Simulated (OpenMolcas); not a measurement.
# Pa⁴⁺ among point charges: CASSCF levels and susceptibility

How does a field of 4 point charges split the states of Pa⁴⁺, and what χT follows?

Program: OpenMolcas 26.06. Level of theory: state-averaged CASSCF, spin-orbit coupling by RASSI with atomic mean-field integrals. These are calculated values, not measurements, unless marked.

## (1) What is computed

- Species: Pa⁴⁺ (protactinium, Z = 91, 87 electrons)
- Basis: ANO-RCC-VDZP [8s7p5d3f1g], 84 functions
- Scalar Hamiltonian: DKH2, point nucleus
- Inactive shells: 1s 2s 2p 3s 3p 3d 4s 4p 4d 4f 5s 5p 5d 6s 6p
- Active space: 1 electron in 7 orbitals (5f)
- Some configurations of this space: 5f
- Orbitals: optimised for the highest spin of each parity, averaged over all roots

Outer shells as boxes (Hund's rule):

5f
```
5f [↑ ][  ][  ][  ][  ][  ][  ]
```

The ion sits among 4 point charges of -0.5 e arranged as a tetrahedron (Td), 2.43 Å from the ion.

The work runs as a chain of OpenMolcas steps in one folder; each step below is one input file. Labels, J, g values, rates, χT and fits are worked out afterwards by a script from the matrices that RASSI stores.

## (2) Basis and integrals

a.inp

```
&GATEWAY
Coord
1

Pa 0.0 0.0 0.0
Basis=ANO-RCC-VDZP
Group=NoSym
NoMove
AngMom=0.0 0.0 0.0
AMFI
XField
4 Angstrom 0
1.402961 1.402961 1.402961 -0.500000
1.402961 -1.402961 -1.402961 -0.500000
-1.402961 1.402961 -1.402961 -0.500000
-1.402961 -1.402961 1.402961 -0.500000
&SEWARD
```

Standard output:

```text
Basis set label: PA.ANO-RCC...8S7P5D3F1G.

      Electronic valence basis set:
      ------------------
      Associated Effective Charge  91.000000 au
      Associated Actual Charge     91.000000 au
      Nuclear Model: Point charge

      Shell  nPrim  nBasis  Cartesian Spherical Contaminant
         s      27       8        X
         p      24       7        X
         d      18       5                 X
         f      14       3                 X
         g       6       1                 X
                  Relativistic Douglas-Kroll-Hess integrals:
                    - DKH order of Hamiltonian: 2
                    - DKH order of Properties : 0
                  Atomic mean-field integrals
```

## (3) Reference wave functions, doublets, 7 roots

a.inp

```
&RASSCF
FileOrb=start.orb
Symmetry=1
Spin=2
nActEl=1 0 0
Inactive=43
Ras2=7
CIRoot=7 7 1
SDav=7
CIMx=300
Iter=120 100
PrWF=0.3
OrbListing=Nothing
MaxOrb=0
>>> COPY $Project.JobIph JOB001
```

start.orb holds the contracted functions of the basis, ordered by shell, or the orbitals of the step before.

Standard output, shortened:

```text
[...]
      Number of active orbitals                  7
[...]
      Spin quantum number                      0.5
[...]
      Active orbitals                            7
[...]
      Number of CSFs                             7
      Number of root(s) required                 7
[...]
      Convergence after 10 iterations
[...]
      Natural orbitals and occupation numbers for root  1
      sym 1:   1.000000   0.000000  -0.000000  -0.000000   0.000000   0.000000  -0.000000
      Natural orbitals and occupation numbers for root  2
      sym 1:  -0.000000   0.000000  -0.000000   0.000000   0.000000   0.000000   1.000000
      Natural orbitals and occupation numbers for root  3
      sym 1:  -0.000000   0.000000   0.000000   1.000000   0.000000  -0.000000  -0.000000
::    RASSCF root number  1 Total energy: -27177.16947949
::    RASSCF root number  2 Total energy: -27177.16947949
::    RASSCF root number  3 Total energy: -27177.16947949
::    RASSCF root number  4 Total energy: -27177.16889236
::    RASSCF root number  5 Total energy: -27177.16889236
::    RASSCF root number  6 Total energy: -27177.16889236
::    RASSCF root number  7 Total energy: -27177.16745216
```

## (4) State interaction with spin-orbit coupling

a.inp

```
&RASSI
NrOfJobIphs=1 7
1 2 3 4 5 6 7
IphNames
JOB001
EJob
SpinOrbit
DIPRint=1.0
SOCoupling=1000.0
Subsets=2
Property=9
'ANGMOM' 1 'ANGMOM' 2 'ANGMOM' 3 'MLTPL  1' 1 'MLTPL  1' 2 'MLTPL  1' 3
'AMFI' 1 'AMFI' 2 'AMFI' 3
SOProperty=3
'ANGMOM' 1 'ANGMOM' 2 'ANGMOM' 3
```

Standard output, shortened:

```text
SPIN-FREE ENERGIES:
  (Shifted by EMIN (a.u.) =     -27177.1694794887)
 SF State       Relative EMIN(au)   Rel lowest level(eV)    D:o, cm**(-1)      L_eff
     1             0.0000000000        0.0000000000              0.0000         3.0
     2             0.0000000000        0.0000000000              0.0000         3.0
     3             0.0000000000        0.0000000000              0.0000         3.0
     4             0.0005871330        0.0159767018            128.8608         3.0
     5             0.0005871330        0.0159767018            128.8608         3.0
     6             0.0005871330        0.0159767018            128.8608         3.0
     7             0.0020273319        0.0551665107            444.9479         3.0
     Dipole printing threshold changed to   1.00000000E+00
[...]
Eigenvalues of complex Hamiltonian:
   -----------------------------------
  (Shifted by EMIN (a.u.) =     -27177.1694794887)
 SO State       Relative EMIN(au)   Rel lowest level(eV)    D:o, cm**(-1)     J-value
     1            -0.0164321825        0.0000000002              0.0000         2.1
     2            -0.0164321825        0.0000000000              0.0000         1.9
     3            -0.0164321825        0.0000000000              0.0000         1.9
     4            -0.0164321825        0.0000000002              0.0000         2.1
     5            -0.0154963061        0.0254664955            205.4011         2.0
     6            -0.0154963061        0.0254664955            205.4011         2.0
     7             0.0124771584        0.7866632424           6344.8669         2.8
     8             0.0124771584        0.7866632424           6344.8669         2.8
     9             0.0128626151        0.7971520525           6429.4649         2.8
    10             0.0128626151        0.7971520525           6429.4649         2.8
    11             0.0128626151        0.7971520527           6429.4649         2.8
[...]
```

Time for these steps: 2.8 s (1 thread, shared host).

States without spin-orbit coupling:

```csv
state,degeneracy,E (cm-1),free-ion L (%)
2T2,3,0,F (100)
2T1,3,129,F (100)
2A1,1,445,F (100)
```

With spin-orbit coupling:

```json
{"E (cm-1)": "0.0", "Degeneracy": "4", "Label": "Γ8", "2S+1": "2", "J": "2.50", "abs mJ (%)": "1/2 (50)", "g": ""}
{"E (cm-1)": "205.4", "Degeneracy": "2", "Label": "Γ6", "2S+1": "2", "J": "2.50", "abs mJ (%)": "3/2 (83)", "g": "1.46 1.46 1.46"}
{"E (cm-1)": "6345", "Degeneracy": "2", "Label": "Γ7", "2S+1": "2", "J": "3.50", "abs mJ (%)": "1/2 (58)", "g": "2.67 2.67 2.67"}
{"E (cm-1)": "6429", "Degeneracy": "4", "Label": "Γ8", "2S+1": "2", "J": "3.50", "abs mJ (%)": "3/2 (37)", "g": ""}
{"E (cm-1)": "6667", "Degeneracy": "2", "Label": "Γ6", "2S+1": "2", "J": "3.50", "abs mJ (%)": "5/2 (75)", "g": "3.46 3.46 3.46"}
```

Principal g values are given for doublets only; a zero marks a field direction without first-order Zeeman splitting.

Powder χT (cm³ K/mol): 0.50 at 2 K, 0.50 at 5 K, 0.51 at 10 K, 0.54 at 20 K, 0.60 at 50 K, 0.68 at 100 K, 0.73 at 150 K, 0.75 at 200 K, 0.77 at 250 K, 0.78 at 300 K.

Stevens parameters of the J = 5/2 multiplet, 205 cm⁻¹ wide (cm⁻¹): B40 = -5.705e-01, B44 = -2.853e+00.

## (5) Results

```
                                            quantity                            value
                                              method                           CASSCF
                              spin-free ground state  2T2, 3-fold in its orbital part
first state of the same spin within the active space                  2T1 at 129 cm⁻¹
                                        lowest level                        4-fold Γ8
                                          next level                       205.4 cm⁻¹
                                         χT at 300 K                   0.78 cm³ K/mol
                           effective moment at 300 K                          2.50 μB
```

The spin-free ground state (2T2) comes to 100 % from free-ion F terms and keeps the highest spin of the shell. This is an electrostatic model: the charges have no orbitals.

The OpenMolcas run behind this took 2.8 s of wall time on one thread (processor not recorded).
